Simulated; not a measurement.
**Molecular dynamics of Zn₈Ag₇F₂₄, charge -1**

Input file:

```yaml
accuracy: low
crystal:
  lattice:
    - [-5.514001, -3.18351, 5.543821]
    - [5.514001, -3.18351, 5.543821]
    - [0.0, 6.36702, 5.543821]
  atoms:
    - { symbol: Zn, position: [0.6594173, 0.6594173, 0.6594173] }
    - { symbol: Zn, position: [0.3405827, 0.3405827, 0.3405827] }
    - { symbol: Ag, position: [0.8568918, 0.8568918, 0.8568918] }
    - { symbol: Ag, position: [0.1431082, 0.1431082, 0.1431082] }
    - { symbol: F, position: [0.5750606, 0.3759066, 0.2588338] }
    - { symbol: F, position: [0.2588338, 0.5750606, 0.3759066] }
    - { symbol: F, position: [0.3759066, 0.2588338, 0.5750606] }
    - { symbol: F, position: [0.4249394, 0.6240934, 0.7411662] }
    - { symbol: F, position: [0.6240934, 0.7411662, 0.4249394] }
    - { symbol: F, position: [0.7411662, 0.4249394, 0.6240934] }
    - { symbol: Zn, position: [0.1594173, 0.1594173, 0.6594173] }
    - { symbol: Zn, position: [0.8405827, 0.8405827, 0.3405827] }
    - { symbol: Ag, position: [0.6431082, 0.6431082, 0.1431082] }
    - { symbol: F, position: [0.0750606, 0.8759066, 0.2588338] }
    - { symbol: F, position: [0.7588338, 0.0750606, 0.3759066] }
    - { symbol: F, position: [0.8759066, 0.7588338, 0.5750606] }
    - { symbol: F, position: [0.9249394, 0.1240934, 0.7411662] }
    - { symbol: F, position: [0.1240934, 0.2411662, 0.4249394] }
    - { symbol: F, position: [0.2411662, 0.9249394, 0.6240934] }
    - { symbol: Zn, position: [0.1594173, 0.6594173, 0.1594173] }
    - { symbol: Zn, position: [0.8405827, 0.3405827, 0.8405827] }
    - { symbol: Ag, position: [0.3568918, 0.8568918, 0.3568918] }
    - { symbol: Ag, position: [0.6431082, 0.1431082, 0.6431082] }
    - { symbol: F, position: [0.0750606, 0.3759066, 0.7588338] }
    - { symbol: F, position: [0.7588338, 0.5750606, 0.8759066] }
    - { symbol: F, position: [0.8759066, 0.2588338, 0.0750606] }
    - { symbol: F, position: [0.9249394, 0.6240934, 0.2411662] }
    - { symbol: F, position: [0.1240934, 0.7411662, 0.9249394] }
    - { symbol: F, position: [0.2411662, 0.4249394, 0.1240934] }
    - { symbol: Zn, position: [0.6594173, 0.1594173, 0.1594173] }
    - { symbol: Zn, position: [0.3405827, 0.8405827, 0.8405827] }
    - { symbol: Ag, position: [0.8568918, 0.3568918, 0.3568918] }
    - { symbol: Ag, position: [0.1431082, 0.6431082, 0.6431082] }
    - { symbol: F, position: [0.5750606, 0.8759066, 0.7588338] }
    - { symbol: F, position: [0.2588338, 0.0750606, 0.8759066] }
    - { symbol: F, position: [0.3759066, 0.7588338, 0.0750606] }
    - { symbol: F, position: [0.4249394, 0.1240934, 0.2411662] }
    - { symbol: F, position: [0.6240934, 0.2411662, 0.9249394] }
    - { symbol: F, position: [0.7411662, 0.9249394, 0.1240934] }
total_charge: -1
basis:
  ecutwfc: 420.0
kpoints:
  mp_grid: { grid: [1, 1, 1] }
hamiltonian:
  xc: pbe
  dispersion: d3bj
scf:
  occupations: { method: fermi_dirac, width: 0.05 }
  lower_state_search: "off"
md:
  timestep: 2
  n_steps: 280
  ensemble: nvt_nose_hoover
  temperature: 500.0
  initial_velocities: maxwell_boltzmann
  seed: 154848
  nose_hoover: { tau: 200.0, chain_length: 1 }
```

Launched with:

```bash
$ dft run input.yaml --threads 2 --pin off --max-ram 5120MiB --backend cpu --events-out ev --progress --plain --runs-dir out
```

It starts from an unrelaxed structure (largest force component 0.79 eV/Å).

Output, in part (step lines):

```
md step     0: t =     0.00 fs  T =   500.0 K  F+E_penalty+E_count = -99090.54932170 eV  E_kin = 2.455940 eV  conserved = -99088.09338172 eV  (11 SCF iters)
md step     1: t =     2.00 fs  T =   496.3 K  F+E_penalty+E_count = -99090.53092946 eV  E_kin = 2.437585 eV  conserved = -99088.09334448 eV  (9 SCF iters)
md step     2: t =     4.00 fs  T =   487.1 K  F+E_penalty+E_count = -99090.48600050 eV  E_kin = 2.392764 eV  conserved = -99088.09324213 eV  (9 SCF iters)
md step     3: t =     6.00 fs  T =   473.0 K  F+E_penalty+E_count = -99090.41635238 eV  E_kin = 2.323303 eV  conserved = -99088.09307200 eV  (9 SCF iters)
md step     4: t =     8.00 fs  T =   454.4 K  F+E_penalty+E_count = -99090.32490940 eV  E_kin = 2.232140 eV  conserved = -99088.09283373 eV  (9 SCF iters)
md step     5: t =    10.00 fs  T =   432.3 K  F+E_penalty+E_count = -99090.21568746 eV  E_kin = 2.123300 eV  conserved = -99088.09253100 eV  (4 SCF iters)
md step     6: t =    12.00 fs  T =   407.5 K  F+E_penalty+E_count = -99090.09371649 eV  E_kin = 2.001818 eV  conserved = -99088.09217426 eV  (3 SCF iters)
md step     7: t =    14.00 fs  T =   381.4 K  F+E_penalty+E_count = -99089.96486570 eV  E_kin = 1.873553 eV  conserved = -99088.09178329 eV  (3 SCF iters)
[... lines left out ...]
```

The steps, from the saved trajectory:

| time (fs) | T (K) | potential energy less start (eV) | conserved less start (meV/atom) |
| --- | --- | --- | --- |
| 0 | 500 | 0.000 | 0.00 |
| 18 | 330 | 0.837 | 0.06 |
| 36 | 278 | 1.101 | 0.05 |
| 54 | 277 | 1.126 | 0.03 |
| 72 | 259 | 1.236 | 0.04 |
| 90 | 274 | 1.202 | 0.04 |
| 108 | 258 | 1.326 | 0.05 |
| 126 | 279 | 1.280 | 0.04 |
| 144 | 269 | 1.393 | 0.05 |
| 162 | 302 | 1.314 | 0.04 |
| 180 | 270 | 1.562 | 0.05 |
| 198 | 260 | 1.704 | 0.07 |
| 216 | 333 | 1.457 | 0.04 |
| 234 | 312 | 1.698 | 0.08 |
| 252 | 384 | 1.499 | 0.05 |
| 270 | 396 | 1.622 | 0.08 |
| 288 | 497 | 1.330 | 0.04 |
| 306 | 447 | 1.819 | 0.11 |
| 324 | 449 | 2.019 | 0.10 |
| 342 | 543 | 1.800 | 0.08 |
| 360 | 495 | 2.308 | 0.14 |
| 378 | 580 | 2.141 | 0.09 |
| 396 | 604 | 2.314 | 0.13 |
| 414 | 609 | 2.567 | 0.13 |
| 432 | 627 | 2.754 | 0.14 |
| 450 | 653 | 2.897 | 0.12 |
| 468 | 664 | 3.100 | 0.16 |
| 486 | 709 | 3.145 | 0.16 |
| 504 | 646 | 3.685 | 0.19 |
| 522 | 674 | 3.757 | 0.17 |
| 540 | 724 | 3.709 | 0.13 |
| 558 | 709 | 3.967 | 0.20 |

The run went to its last step. The conserved energy stayed within 0.22 meV per atom of its start (net change 0.19 meV per atom), so the integration is sound. The mean temperature of the second half is 20 % above the set value. A run of 0.56 ps of so small a system gives no equilibrium averages. Limits of this set-up: coarse k mesh, no spin, though dangling bonds at a vacancy may carry it, a small cell, in which the defect meets its images, a typed lattice constant that wasn't relaxed here, low accuracy level, charged cell in a uniform background, uncorrected.

Mean squared displacements from the first frame to the last, about the centre of mass: Zn 0.09 Å², Ag 0.32 Å², F 0.15 Å².

Last frame:

```xyz
39
Lattice="-5.5140 -3.1835 5.5438 5.5140 -3.1835 5.5438 0.0000 6.3670 5.5438" Properties=species:S:1:pos:R:3
Zn -0.051 -0.045 11.190
Zn 0.020 -0.220 5.438
Ag -0.849 0.426 14.398
Ag -0.001 -0.277 2.308
F -1.061 -1.338 6.544
F 2.004 0.043 6.505
F -0.724 1.376 6.542
F 1.242 0.864 9.810
F 0.976 -1.721 10.251
F -1.720 0.258 9.897
Zn 0.145 3.101 5.241
Zn 0.267 -3.224 11.483
Ag 0.352 -3.410 8.319
F 4.447 -1.350 6.672
F -3.818 -0.459 7.046
F -0.735 -1.660 12.131
F -4.419 1.595 10.105
F 0.911 1.389 4.583
F 3.773 0.466 9.374
Zn 2.779 -1.536 5.514
Zn -2.824 1.656 11.166
Ag 2.761 -1.711 8.753
Ag -2.407 2.315 7.713
F 1.628 3.456 6.762
F -1.014 1.367 12.247
F -3.419 -3.164 6.959
F -1.679 -3.670 9.626
F 2.745 3.074 10.197
F 0.999 -1.541 4.081
Zn -2.883 -1.761 5.647
Zn 2.756 1.328 10.790
Ag -2.501 -1.721 8.709
Ag 2.574 1.784 7.645
F 1.472 0.800 12.321
F -1.073 4.149 6.578
F 2.043 -2.834 6.847
F -1.830 -0.535 4.220
F -1.863 3.315 10.007
F 0.793 -4.815 10.319
```

The run took 16 min on 2 threads of Arm Neoverse V2, on a shared host, peak memory 0.79 GiB.
